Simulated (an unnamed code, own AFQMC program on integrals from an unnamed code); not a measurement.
# ZrHSe₂F₂ (doublet): AFQMC on the coupled-cluster ladder as a fragment species, def2-SVP

Aim: compute ZrHSe₂F₂ (doublet) with auxiliary-field quantum Monte Carlo on the same integrals as coupled cluster, and set the energies side by side.

Computed with the unnamed code, Gaussian basis, and an in-house AFQMC program on its integrals; all values are calculated. Level: def2-SVP, frozen cores.

The runs, in order: CCSD(T) on UHF; PBE (unrestricted); r2SCAN (unrestricted); CCSD(T) on UHF; PBE0 (unrestricted); B3LYP (unrestricted); wB97M-V (unrestricted); B2PLYP (unrestricted); CCSD(T) on UHF; PBE (unrestricted); r2SCAN (unrestricted); PBE0 (unrestricted); B3LYP (unrestricted); wB97M-V (unrestricted); B2PLYP (unrestricted); Phaseless AFQMC, CISD trial on UHF.

17 further runs of the same task are left out: 2 that didn't finish, 15 set aside as unsound or not needed.

### Step 1. What is computed

The geometry is a PBE0/def2-SVP stationary point (not a proven minimum). No spin-orbit coupling is included. Elements past krypton take def2 core potentials. The filled d shell of Se may be among the frozen orbitals whatever the setting's name suggests; the logs give the count.

6 atoms, charge 0, spin multiplicity 2.

Atoms are counted from 1 here; the program's logs count them from 0.

Bond lengths: F1–Zr2 1.897 Å, Zr2–F3 1.898 Å, Zr2–Se4 2.511 Å, Zr2–Se5 2.583 Å, Se5–H6 1.477 Å. Angles: F1–Zr2–F3 114.1°, F1–Zr2–Se4 112.1°, F1–Zr2–Se5 112.7°, F3–Zr2–Se4 111.7°, F3–Zr2–Se5 113.2°, Se4–Zr2–Se5 91.0°, Zr2–Se5–H6 88.6°.

### Step 2. CCSD(T) on UHF

Input file in.yaml:

```yaml
crystal:
  periodic: [false, false, false]
  atoms:
    - {symbol: F, position_ang: [0.324735, -2.603771, -0.506717]}
    - {symbol: Zr, position_ang: [0.302836, -0.822188, 0.144098]}
    - {symbol: F, position_ang: [1.446209, -0.527419, 1.630500]}
    - {symbol: Se, position_ang: [-2.030157, -0.008342, 0.593880]}
    - {symbol: Se, position_ang: [0.600305, 0.927220, -1.732536]}
    - {symbol: H, position_ang: [1.080673, 1.883799, -0.715525]}
basis:
  gaussian: {orbitals: def2-SVP}
magnetization: {spin_polarized: true, initial_magnetization: 1}
correlation: {method: ccsd_t, electrons: outside_noble_gas, hamiltonian_folder: ham}
```

Started as:

```bash
$ dft run in.yaml --threads 1 --pin off --events-out ev --progress --plain --max-ram 15360MiB --backend cuda --devices 0, --max-vram 18GiB
```

The program printed, cut to the lines that bear on the results:

```text
Functional definition: HF
  name "HF"
  cite "Fock, Z. Phys. 61, 126 (1930) doi:10.1007/BF01340294"
  parent pbe
[...]
1249 factors; integrals over basis functions are off by at most 6.2e-4 eV
[...]
mean field -137286.00994007 eV, -5045.1678094979 hartree, gradient 2.2e-6 eV, S^2 0.764102; 11 other end points of the search recorded, 0 dependent functions left out
determinant -137286.00994007 eV, -5045.1678094979 hartree, with singles and doubles -137305.52882792 eV, -5045.8851153959 hartree
determinant -137285.74377479 eV, -5045.1580281043 hartree, with singles and doubles -137305.21292160 eV, -5045.8735060526 hartree
determinant -137284.49592749 eV, -5045.1121705616 hartree, with singles and doubles -137304.10250506 eV, -5045.8326989978 hartree
determinant -137282.86984787 eV, -5045.0524132380 hartree, with singles and doubles -137301.74195223 eV, -5045.7459502811 hartree
determinant -137286.00994007 eV, -5045.1678094979 hartree, with singles and doubles -137305.53518890 eV, -5045.8853491577 hartree
determinant -137285.74377479 eV, -5045.1580281043 hartree, with singles and doubles -137305.21304814 eV, -5045.8735107031 hartree
34 core orbitals not correlated: weight in the atoms' cores, before any rotation towards them, 0.738 or more for the frozen orbitals, at most 0.254 for the correlated occupied ones
reference -137286.00994007 eV, -5045.1678094979 hartree; 16, 15 occupied and 78, 79 virtual orbitals, 1249 factors
second order -18.88534612 eV of doubles, -0.00000000 eV of singles
cycle   1  -19.52524266 eV  change    6.2e-6 eV  update   2.2e-6
perturbative correction -0.60719224 eV, -0.0223139033 hartree
Total energy: -137306.14237497 eV, -5045.9076628341 hartree
```

It took 12 s on 1 × NVIDIA H100 80GB HBM3 with 1 thread of AMD EPYC 7R13 (Zen 3), shared host; peak host memory 2.5 GiB.

From the report: ⟨S²⟩ of the determinant 0.764 (pure doublet: 0.75); correlation -20.1324 eV; T1 0.024; largest double amplitude 0.05.

This run also writes the integrals to the folder ham.

### Step 3. PBE (unrestricted)

Edit in.yaml of step 2 so:

```diff
@@ -12,2 +12,3 @@
 magnetization: {spin_polarized: true, initial_magnetization: 1}
-correlation: {method: ccsd_t, electrons: outside_noble_gas, hamiltonian_folder: ham}
+hamiltonian: {xc: {name: PBE}}
+output: {orbitals: {seedname: orbitals}}
```

Started as:

```bash
$ dft run in.yaml --threads 1 --pin off --events-out ev --progress --plain --max-ram 5120MiB --backend cpu
```

The program printed:

```text
Functional definition: PBE
  name "PBE"
  cite "Perdew, Burke & Ernzerhof, Phys. Rev. Lett. 77, 3865 (1996) doi:10.1103/PhysRevLett.77.3865"
  parent pbe
  parameter kappa = 0.804
  parameter beta = 0.06672455060314922
  exchange = pbe_x(kappa = kappa, mu = beta*pi^2/3)
  correlation = pbe_c(beta = beta)
1324 factors; their error is unknown
mean field evaluation 1: about -137387.7914 eV, gradient 3.5e1 eV
mean field evaluation 2: about -137338.7774 eV, gradient 1.3e2 eV
mean field evaluation 4: about -137389.8453 eV, gradient 1.7e1 eV
mean field evaluation 8: about -137392.0108 eV, gradient 1.5e-1 eV
mean field evaluation 16: about -137391.8000 eV, gradient 6.7e-4 eV
mean field evaluation 32: about -137389.0067 eV, gradient 1.0e1 eV
mean field -137391.80002498 eV, -5049.0555234111 hartree, gradient 5.1e-6 eV, S^2 0.754918; 5 other end points of the search recorded, 0 dependent functions left out
reference -137391.80009453 eV, -5049.0555259671 hartree; 50, 49 occupied and 78, 79 virtual orbitals, 1324 factors
Total energy: -137391.80009453 eV, -5049.0555259671 hartree
```

Wall time 14 s (1 thread of AMD EPYC 7R13 (Zen 3), shared host); peak memory 2.5 GiB.

From the report: ⟨S²⟩ of the determinant 0.755 (pure doublet: 0.75).

### Step 4. r2SCAN (unrestricted)

Edit in.yaml of step 3 so:

```diff
@@ -12,3 +12,2 @@
 magnetization: {spin_polarized: true, initial_magnetization: 1}
-hamiltonian: {xc: {name: PBE}}
-output: {orbitals: {seedname: orbitals}}
+hamiltonian: {xc: {name: r2SCAN}}
```

Same command.

The program printed, cut to the lines that bear on the results:

```text
Functional definition: r2SCAN
  name "r2SCAN"
  cite "Furness, Kaplan, Ning, Perdew & Sun, J. Phys. Chem. Lett. 11, 8208 (2020) doi:10.1021/acs.jpclett.0c02405"
  cite "Furness, Kaplan, Ning, Perdew & Sun, J. Phys. Chem. Lett. 11, 9248 (2020) doi:10.1021/acs.jpclett.0c03077"
  parent r2scan
[...]
1324 factors; their error is unknown
[...]
mean field -137414.24735058 eV, -5049.8804474116 hartree, gradient 7.9e-6 eV, S^2 0.758867; 3 other end points of the search recorded, 0 dependent functions left out
reference -137414.24739379 eV, -5049.8804489996 hartree; 50, 49 occupied and 78, 79 virtual orbitals, 1324 factors
Total energy: -137414.24739379 eV, -5049.8804489996 hartree
```

It took 28 s on 1 thread of AMD EPYC 7R13 (Zen 3), shared host; peak memory 2.5 GiB.

From the report: ⟨S²⟩ of the determinant 0.759 (pure doublet: 0.75).

### Step 5. CCSD(T) on UHF

Edit in.yaml of step 4 so:

```diff
@@ -10,4 +10,4 @@
 basis:
-  gaussian: {orbitals: def2-SVP}
+  gaussian: {orbitals: def2-TZVPP}
 magnetization: {spin_polarized: true, initial_magnetization: 1}
-hamiltonian: {xc: {name: r2SCAN}}
+correlation: {method: ccsd_t, electrons: outside_noble_gas}
```

Started as:

```bash
$ dft run in.yaml --threads 1 --pin off --events-out ev --progress --plain --max-ram 15360MiB --backend cuda --devices 0, --max-vram 18GiB
```

The program printed, cut to the lines that bear on the results:

```text
Functional definition: HF
  name "HF"
  cite "Fock, Z. Phys. 61, 126 (1930) doi:10.1007/BF01340294"
  parent pbe
[...]
1523 factors; integrals over basis functions are off by at most 7.2e-4 eV
[...]
mean field -137309.49155978 eV, -5046.0307431056 hartree, gradient 2.6e-6 eV, S^2 0.766366; 11 other end points of the search recorded, 0 dependent functions left out
determinant -137309.49155978 eV, -5046.0307431056 hartree, with singles and doubles -137334.78402644 eV, -5046.9602241116 hartree
determinant -137309.23709270 eV, -5046.0213916130 hartree, with singles and doubles -137334.48688137 eV, -5046.9493042318 hartree
determinant -137308.08116068 eV, -5045.9789118948 hartree, with singles and doubles -137333.46550889 eV, -5046.9117694854 hartree
determinant -137306.06471744 eV, -5045.9048089724 hartree, with singles and doubles -137330.66733892 eV, -5046.8089386357 hartree
determinant -137309.49155978 eV, -5046.0307431056 hartree, with singles and doubles -137334.74950763 eV, -5046.9589555686 hartree
determinant -137309.23709270 eV, -5046.0213916130 hartree, with singles and doubles -137334.44467152 eV, -5046.9477530482 hartree
34 core orbitals not correlated: weight in the atoms' cores, before any rotation towards them, 0.682 or more for the frozen orbitals, at most 0.310 for the correlated occupied ones
reference -137309.49155978 eV, -5046.0307431056 hartree; 16, 15 occupied and 178, 179 virtual orbitals, 1523 factors
second order -24.66052137 eV of doubles, -0.00000000 eV of singles
cycle   1  -25.25794836 eV  change   -5.1e-7 eV  update   3.0e-6
perturbative correction -1.08530949 eV, -0.0398843881 hartree
Total energy: -137335.83481762 eV, -5046.9988399754 hartree
```

It took 37 s on 1 × NVIDIA H100 80GB HBM3 with 1 thread of AMD EPYC 7R13 (Zen 3), shared host; peak host memory 2.5 GiB.

From the report: ⟨S²⟩ of the determinant 0.766 (pure doublet: 0.75); correlation -26.3433 eV; T1 0.023; largest double amplitude 0.03.

### Step 6. PBE0 (unrestricted)

Edit in.yaml of step 5 so:

```diff
@@ -10,4 +10,5 @@
 basis:
-  gaussian: {orbitals: def2-TZVPP}
+  gaussian: {orbitals: def2-SVP}
 magnetization: {spin_polarized: true, initial_magnetization: 1}
-correlation: {method: ccsd_t, electrons: outside_noble_gas}
+hamiltonian: {xc: {name: PBE0}}
+output: {orbitals: {seedname: orbitals}}
```

Started as:

```bash
$ dft run in.yaml --threads 1 --pin off --events-out ev --progress --plain --max-ram 5120MiB --backend cpu
```

The program printed, cut to the lines that bear on the results:

```text
Functional definition: PBE0
  name "PBE0"
  cite "Adamo & Barone, J. Chem. Phys. 110, 6158 (1999) doi:10.1063/1.478522"
  cite "Perdew, Burke & Ernzerhof, Phys. Rev. Lett. 77, 3865 (1996) doi:10.1103/PhysRevLett.77.3865"
  parent pbe
[...]
1249 factors; integrals over basis functions are off by at most 6.2e-4 eV
[...]
mean field -137394.93506829 eV, -5049.1707341280 hartree, gradient 1.7e-5 eV, S^2 0.760487; 4 other end points of the search recorded, 0 dependent functions left out
reference -137394.93512183 eV, -5049.1707360955 hartree; 50, 49 occupied and 78, 79 virtual orbitals, 1249 factors
Total energy: -137394.93512183 eV, -5049.1707360955 hartree
```

Wall time 29 s (1 thread of AMD EPYC 7R13 (Zen 3), shared host); peak memory 2.5 GiB.

From the report: ⟨S²⟩ of the determinant 0.760 (pure doublet: 0.75).

### Step 7. B3LYP (unrestricted)

Edit in.yaml of step 6 so:

```diff
@@ -12,3 +12,2 @@
 magnetization: {spin_polarized: true, initial_magnetization: 1}
-hamiltonian: {xc: {name: PBE0}}
-output: {orbitals: {seedname: orbitals}}
+hamiltonian: {xc: {name: B3LYP}}
```

The command is unchanged.

The program printed, cut to the lines that bear on the results:

```text
Functional definition: B3LYP
  name "B3LYP"
  cite "Stephens, Devlin, Chabalowski & Frisch, J. Phys. Chem. 98, 11623 (1994) doi:10.1021/j100096a001"
  cite "Becke, Phys. Rev. A 38, 3098 (1988) doi:10.1103/PhysRevA.38.3098"
  cite "Lee, Yang & Parr, Phys. Rev. B 37, 785 (1988) doi:10.1103/PhysRevB.37.785"
  cite "Vosko, Wilk & Nusair, Can. J. Phys. 58, 1200 (1980) doi:10.1139/p80-159"
[...]
1249 factors; integrals over basis functions are off by at most 6.2e-4 eV
[...]
mean field -137418.21151716 eV, -5050.0261278463 hartree, gradient 1.3e-5 eV, S^2 0.758059; 5 other end points of the search recorded, 0 dependent functions left out
reference -137418.21182738 eV, -5050.0261392469 hartree; 50, 49 occupied and 78, 79 virtual orbitals, 1249 factors
Total energy: -137418.21182738 eV, -5050.0261392469 hartree
```

Run time: 25 s. Hardware: 1 thread of AMD EPYC 7R13 (Zen 3), shared host; peak memory 2.5 GiB.

From the report: ⟨S²⟩ of the determinant 0.758 (pure doublet: 0.75).

### Step 8. wB97M-V (unrestricted)

Edit in.yaml of step 7 so:

```diff
@@ -12,2 +12,3 @@
 magnetization: {spin_polarized: true, initial_magnetization: 1}
-hamiltonian: {xc: {name: B3LYP}}
+hamiltonian: {xc: {name: wB97M-V}}
+output: {orbitals: {seedname: orbitals}}
```

The command is unchanged.

The program printed, cut to the lines that bear on the results:

```text
Functional definition: wB97M-V
  name "wB97M-V"
  cite "Mardirossian & Head-Gordon, J. Chem. Phys. 144, 214110 (2016) doi:10.1063/1.4952647"
  cite "Becke, J. Chem. Phys. 107, 8554 (1997) doi:10.1063/1.475007"
  cite "Vydrov & Van Voorhis, J. Chem. Phys. 133, 244103 (2010) doi:10.1063/1.3521275"
  # Of w^i u^j: cxij and so on, Table III.
[...]
  gx(w, u) = 1 - cx + cx01*u + cx10*w
  gss(w, u) = css00 + css04*u^4 + css10*w + css20*w^2 + css43*w^4*u^3
  gos(w, u) = cos00 + cos10*w + (cos20 + cos21*u)*w^2 + (cos60 + cos61*u)*w^6
[...]
      + integral(e_c_pw_mod_opposite_spin*gos(b97_w_opposite, b97_u_opposite)) + vv10(b, c)
1249 factors; integrals over basis functions are off by at most 6.2e-4 eV
251 factors; integrals over basis functions are off by at most 1.8e-5 eV
[...]
mean field -137404.89965146 eV, -5049.5369258050 hartree, gradient 1.6e-5 eV, S^2 0.758721; 4 other end points of the search recorded, 0 dependent functions left out
reference -137404.89973118 eV, -5049.5369287346 hartree; 50, 49 occupied and 78, 79 virtual orbitals, 1249 factors
Total energy: -137404.89973118 eV, -5049.5369287346 hartree
```

It took 1.9 min on 1 thread of AMD EPYC 7R13 (Zen 3), shared host; peak memory 2.5 GiB.

From the report: ⟨S²⟩ of the determinant 0.759 (pure doublet: 0.75).

### Step 9. B2PLYP (unrestricted)

Edit in.yaml of step 8 so:

```diff
@@ -12,3 +12,3 @@
 magnetization: {spin_polarized: true, initial_magnetization: 1}
-hamiltonian: {xc: {name: wB97M-V}}
-output: {orbitals: {seedname: orbitals}}
+hamiltonian: {xc: {name: B2PLYP}}
+correlation: {electrons: outside_noble_gas}
```

Same command.

The program printed, cut to the lines that bear on the results:

```text
Functional definition: B2PLYP
  name "B2PLYP"
  cite "Grimme, J. Chem. Phys. 124, 034108 (2006) doi:10.1063/1.2148954"
  cite "Becke, Phys. Rev. A 38, 3098 (1988) doi:10.1103/PhysRevA.38.3098"
  cite "Lee, Yang & Parr, Phys. Rev. B 37, 785 (1988) doi:10.1103/PhysRevB.37.785"
[...]
1249 factors; integrals over basis functions are off by at most 6.2e-4 eV
[...]
mean field -137377.92254883 eV, -5048.5455355692 hartree, gradient 2.2e-6 eV, S^2 0.762808; 4 other end points of the search recorded, 0 dependent functions left out
34 core orbitals not correlated: weight in the atoms' cores, before any rotation towards them, 0.839 or more for the frozen orbitals, at most 0.155 for the correlated occupied ones
reference -137377.92274506 eV, -5048.5455427804 hartree; 16, 15 occupied and 78, 79 virtual orbitals, 1249 factors
second order -23.84579776 eV of doubles, -0.00000000 eV of singles
Total energy: -137384.36111045 eV, -5048.7821483446 hartree
```

It took 34 s on 1 thread of AMD EPYC 7R13 (Zen 3), shared host; peak memory 2.5 GiB.

From the report: ⟨S²⟩ of the determinant 0.763 (pure doublet: 0.75).

### Step 10. CCSD(T) on UHF

Edit in.yaml of step 9 so:

```diff
@@ -10,5 +10,4 @@
 basis:
-  gaussian: {orbitals: def2-SVP}
+  gaussian: {orbitals: "def2-QZVPP.json"}
 magnetization: {spin_polarized: true, initial_magnetization: 1}
-hamiltonian: {xc: {name: B2PLYP}}
-correlation: {electrons: outside_noble_gas}
+correlation: {method: ccsd_t, electrons: outside_noble_gas}
```

Started as:

```bash
$ dft run in.yaml --threads 1 --pin off --events-out ev --progress --plain --max-ram 15360MiB --backend cuda --devices 0, --max-vram 18GiB
```

The program printed, cut to the lines that bear on the results:

```text
Functional definition: HF
  name "HF"
  cite "Fock, Z. Phys. 61, 126 (1930) doi:10.1007/BF01340294"
  parent pbe
[...]
2599 factors; integrals over basis functions are off by at most 6.8e-4 eV
[...]
mean field -137312.43833369 eV, -5046.1390350494 hartree, gradient 2.3e-6 eV, S^2 0.766736; 12 other end points of the search recorded, 0 dependent functions left out
determinant -137312.43833369 eV, -5046.1390350494 hartree, with singles and doubles -137339.95522339 eV, -5047.1502620945 hartree
determinant -137312.18753052 eV, -5046.1298182029 hartree, with singles and doubles -137339.66282978 eV, -5047.1395168274 hartree
determinant -137311.03646516 eV, -5046.0875173314 hartree, with singles and doubles -137338.64132246 eV, -5047.1019771260 hartree
determinant -137308.98409905 eV, -5046.0120942679 hartree, with singles and doubles -137335.80644189 eV, -5046.9977971862 hartree
determinant -137308.95434576 eV, -5046.0110008546 hartree, with singles and doubles -137336.93824820 eV, -5047.0393903010 hartree
determinant -137312.43833369 eV, -5046.1390350494 hartree, with singles and doubles -137339.65319037 eV, -5047.1391625857 hartree
determinant -137312.18753052 eV, -5046.1298182029 hartree, with singles and doubles -137339.35336495 eV, -5047.1281442047 hartree
34 core orbitals not correlated: weight in the atoms' cores, before any rotation towards them, 0.675 or more for the frozen orbitals, at most 0.317 for the correlated occupied ones
reference -137312.43833369 eV, -5046.1390350494 hartree; 16, 15 occupied and 353, 354 virtual orbitals, 2599 factors
second order -26.82771467 eV of doubles, -0.00000000 eV of singles
cycle   1  -27.21485385 eV  change    2.8e-6 eV  update   4.1e-6
perturbative correction -1.23614333 eV, -0.0454274295 hartree
Total energy: -137340.88933086 eV, -5047.1845899109 hartree
```

Run time: 7.4 min. Hardware: 1 × NVIDIA H100 80GB HBM3 with 1 thread of AMD EPYC 7R13 (Zen 3), shared host; peak host memory 3.6 GiB.

From the report: ⟨S²⟩ of the determinant 0.767 (pure doublet: 0.75); correlation -28.4510 eV; T1 0.022; largest double amplitude 0.02.

### Step 11. PBE (unrestricted)

Edit in.yaml of step 10 so:

```diff
@@ -10,4 +10,5 @@
 basis:
-  gaussian: {orbitals: "def2-QZVPP.json"}
+  gaussian: {orbitals: def2-TZVP}
 magnetization: {spin_polarized: true, initial_magnetization: 1}
-correlation: {method: ccsd_t, electrons: outside_noble_gas}
+hamiltonian: {xc: {name: PBE}}
+output: {orbitals: {seedname: orbitals}}
```

The command is unchanged.

The program printed:

```text
Functional definition: PBE
  name "PBE"
  cite "Perdew, Burke & Ernzerhof, Phys. Rev. Lett. 77, 3865 (1996) doi:10.1103/PhysRevLett.77.3865"
  parent pbe
  parameter kappa = 0.804
  parameter beta = 0.06672455060314922
  exchange = pbe_x(kappa = kappa, mu = beta*pi^2/3)
  correlation = pbe_c(beta = beta)
1451 factors; their error is unknown
mean field evaluation 1: about -137409.5101 eV, gradient 4.1e1 eV
mean field evaluation 2: about -137339.7525 eV, gradient 1.5e2 eV
mean field evaluation 4: about -137411.4933 eV, gradient 2.0e1 eV
mean field evaluation 8: about -137414.7320 eV, gradient 2.9e-1 eV
mean field evaluation 16: about -137414.6741 eV, gradient 1.0e-2 eV
mean field evaluation 32: about -137411.8682 eV, gradient 1.1e1 eV
mean field -137414.67410881 eV, -5049.8961304874 hartree, gradient 5.4e-6 eV, S^2 0.755731; 5 other end points of the search recorded, 0 dependent functions left out
reference -137414.67417350 eV, -5049.8961328648 hartree; 50, 49 occupied and 154, 155 virtual orbitals, 1451 factors
Total energy: -137414.67417350 eV, -5049.8961328648 hartree
```

Run time: 5.5 s. Hardware: 1 × NVIDIA H100 80GB HBM3 with 1 thread of AMD EPYC 7R13 (Zen 3), shared host; peak host memory 2.5 GiB.

From the report: ⟨S²⟩ of the determinant 0.756 (pure doublet: 0.75).

### Step 12. r2SCAN (unrestricted)

Edit in.yaml of step 11 so:

```diff
@@ -12,3 +12,2 @@
 magnetization: {spin_polarized: true, initial_magnetization: 1}
-hamiltonian: {xc: {name: PBE}}
-output: {orbitals: {seedname: orbitals}}
+hamiltonian: {xc: {name: r2SCAN}}
```

Launched as before.

The program printed, cut to the lines that bear on the results:

```text
Functional definition: r2SCAN
  name "r2SCAN"
  cite "Furness, Kaplan, Ning, Perdew & Sun, J. Phys. Chem. Lett. 11, 8208 (2020) doi:10.1021/acs.jpclett.0c02405"
  cite "Furness, Kaplan, Ning, Perdew & Sun, J. Phys. Chem. Lett. 11, 9248 (2020) doi:10.1021/acs.jpclett.0c03077"
  parent r2scan
[...]
1451 factors; their error is unknown
[...]
mean field -137436.87301573 eV, -5050.7119252698 hartree, gradient 4.0e-6 eV, S^2 0.760507; 3 other end points of the search recorded, 0 dependent functions left out
reference -137436.87304097 eV, -5050.7119261970 hartree; 50, 49 occupied and 154, 155 virtual orbitals, 1451 factors
Total energy: -137436.87304097 eV, -5050.7119261970 hartree
```

Wall time 6.5 s (1 × NVIDIA H100 80GB HBM3 with 1 thread of AMD EPYC 7R13 (Zen 3), shared host); peak host memory 2.5 GiB.

From the report: ⟨S²⟩ of the determinant 0.761 (pure doublet: 0.75).

### Step 13. PBE0 (unrestricted)

Edit in.yaml of step 12 so:

```diff
@@ -12,2 +12,3 @@
 magnetization: {spin_polarized: true, initial_magnetization: 1}
-hamiltonian: {xc: {name: r2SCAN}}
+hamiltonian: {xc: {name: PBE0}}
+output: {orbitals: {seedname: orbitals}}
```

Launched as before.

The program printed, cut to the lines that bear on the results:

```text
Functional definition: PBE0
  name "PBE0"
  cite "Adamo & Barone, J. Chem. Phys. 110, 6158 (1999) doi:10.1063/1.478522"
  cite "Perdew, Burke & Ernzerhof, Phys. Rev. Lett. 77, 3865 (1996) doi:10.1103/PhysRevLett.77.3865"
  parent pbe
[...]
1579 factors; their error is unknown
[...]
mean field -137417.80870658 eV, -5050.0113248308 hartree, gradient 1.2e-5 eV, S^2 0.761555; 4 other end points of the search recorded, 0 dependent functions left out
reference -137417.80875277 eV, -5050.0113265280 hartree; 50, 49 occupied and 154, 155 virtual orbitals, 1579 factors
Total energy: -137417.80875277 eV, -5050.0113265280 hartree
```

It took 9 s on 1 × NVIDIA H100 80GB HBM3 with 1 thread of AMD EPYC 7R13 (Zen 3), shared host; peak host memory 2.5 GiB.

From the report: ⟨S²⟩ of the determinant 0.762 (pure doublet: 0.75).

(Continued in part 2 of 2.)
